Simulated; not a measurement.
# ZrH+ (triplet): inputs that go wrong

3 inputs are run for ZrH+ (triplet) as typed; the log has to tell whether the result can be used and what must change.

Method: the settings change from run to run; program: unnamed code, Gaussian basis.

8 further runs of the same task are left out: 4 for a known fault of the program, 4 set aside as unsound or not needed.

## (1) What is computed

The geometry is a PBE0/def2-TZVP stationary point (not a proven minimum) of the parent state, kept for this charge and spin. No spin-orbit coupling is included. Elements past krypton take def2 core potentials.

2 atoms, charge 1, spin multiplicity 3.

Atoms are counted from 1 here; the program's logs count them from 0.

Bond lengths: Zr1–H2 2.328 Å.

Geometry (Å):

```xyz
2

Zr    0.0000    0.0000    0.0000
H     0.0000    0.0000    2.3278
```

## (2) Attempt 1

Contents of in.yaml:

```yaml
crystal:
  periodic: [false, false, false]
  atoms:
    - {symbol: Zr, position_ang: [0.000000, 0.000000, 0.000000]}
    - {symbol: H, position_ang: [0.000000, 0.000000, 2.327800]}
basis:
  gaussian: {orbitals: def2-mTZVP}
total_charge: 1
magnetization: {spin_polarized: false, initial_magnetization: 2}
hamiltonian: {xc: pbe}
correlation: {active_space: {window: {electrons: 4, orbitals: 4}}}
accuracy: high
scf: {lower_state_search: light}
```

On the command line:

```console
dft run in.yaml --threads 1 --pin off --events-out ev --progress --plain --max-ram 2393MiB
```

The program printed:

```text
Error: invalid value for `correlation.active_space`: it starts from restricted Hartree–Fock orbitals; set hamiltonian.xc: hf without magnetization.spin_polarized
```

Wall time 0.03 s (1 thread of Arm Neoverse V2, shared host).

**Diagnosis.** The run was refused. An active space is asked on a functional's orbitals. Fix: start from Hartree-Fock.

## (3) Attempt 2

Contents of in.yaml:

```yaml
crystal:
  periodic: [false, false, false]
  atoms:
    - {symbol: Zr, position_ang: [0.000000, 0.000000, 0.000000]}
    - {symbol: H, position_ang: [0.000000, 0.000000, 2.327800]}
basis:
  gaussian: {orbitals: def2-SVP}
total_charge: 1
magnetization: {spin_polarized: false, initial_magnetization: 2}
correlation: {active_space: {ras: {orbitals: [1, 2, 29], electrons: 1, max_holes: 2, max_particles: 2}, fixed_orbitals: true}}
output: {forces: true}
```

Launched as before.

The program printed:

```text
Functional definition: HF
  name "HF"
  cite "Fock, Z. Phys. 61, 126 (1930) doi:10.1007/BF01340294"
  parent pbe
  exchange = exact_x
  correlation = 0
381 factors; integrals over basis functions are off by at most 1.4e-3 eV
mean field evaluation 1: about -1269.9376 eV, gradient 1.2e1 eV
mean field evaluation 2: about -1269.9393 eV, gradient 1.2e1 eV
mean field evaluation 4: about -1271.3737 eV, gradient 2.0e0 eV
mean field evaluation 8: about -1271.6828 eV, gradient 1.3e0 eV
mean field evaluation 16: about -1272.2937 eV, gradient 1.7e-6 eV
mean field evaluation 32: about -1272.3334 eV, gradient 1.7e-3 eV
mean field evaluation 64: about -1272.3225 eV, gradient 3.1e-1 eV
mean field evaluation 96: about -1272.1585 eV, gradient 2.1e-6 eV
mean field evaluation 128: about -1272.3318 eV, gradient 2.5e-1 eV
mean field evaluation 160: about -1270.8677 eV, gradient 4.7e0 eV
mean field evaluation 192: about -1272.3124 eV, gradient 9.8e-1 eV
mean field evaluation 224: about -1271.8541 eV, gradient 2.5e0 eV
mean field evaluation 256: about -1271.6886 eV, gradient 1.3e0 eV
mean field evaluation 288: about -1272.2784 eV, gradient 6.8e-1 eV
mean field -1272.33343949 eV, -46.7573914827 hartree, gradient 1.4e-6 eV, S^2 2.000000; 20 other end points of the search recorded, 0 dependent functions left out
reference -1272.33343949 eV, -46.7573914827 hartree; 7, 5 occupied and 29, 31 virtual orbitals, 381 factors
Error: 1 electrons in 32 orbitals form no window around the highest filled level of the reference
```

Wall time 0.84 s (1 thread of Arm Neoverse V2, shared host).

**Diagnosis.** The run stopped with an error. The electron count of the restricted space is wrong. Cure: count the correlated electrons again.

## (4) Attempt 3

Contents of in.yaml:

```yaml
crystal:
  periodic: [false, false, false]
  atoms:
    - {symbol: Zr, position_ang: [0.000000, 0.000000, 0.000000]}
    - {symbol: H, position_ang: [0.000000, 0.000000, 2.327800]}
basis:
  gaussian: {orbitals: def2-SVP}
total_charge: 1
magnetization: {spin_polarized: false, initial_magnetization: 2}
correlation: {active_space: {window: {electrons: 4, orbitals: 4}, places: [1, 2]}}
scf: {omitted_lower_state_checks: [cluster_reference]}
```

Same command.

The program printed:

```text
Error: invalid value for `correlation.active_space`: name one of window, places and ras
```

It took 0.03 s on 1 thread of Arm Neoverse V2, shared host.

What is wrong: The run was refused. The active space is defined twice. Fix: keep one definition.

## (5) Summary

| attempt | level | ended | cause | time |
| --- | --- | --- | --- | --- |
| 1 | CASSCF(4,4)/def2-mTZVP | refused | an active space is asked on a functional's orbitals | 0.03 s |
| 2 | CISD/def2-SVP | stopped by an error | the electron count of the restricted space is wrong | 0.84 s |
| 3 | CASSCF(4,4)/def2-SVP | refused | the active space is defined twice | 0.03 s |

2 refused, 1 stopped by an error.
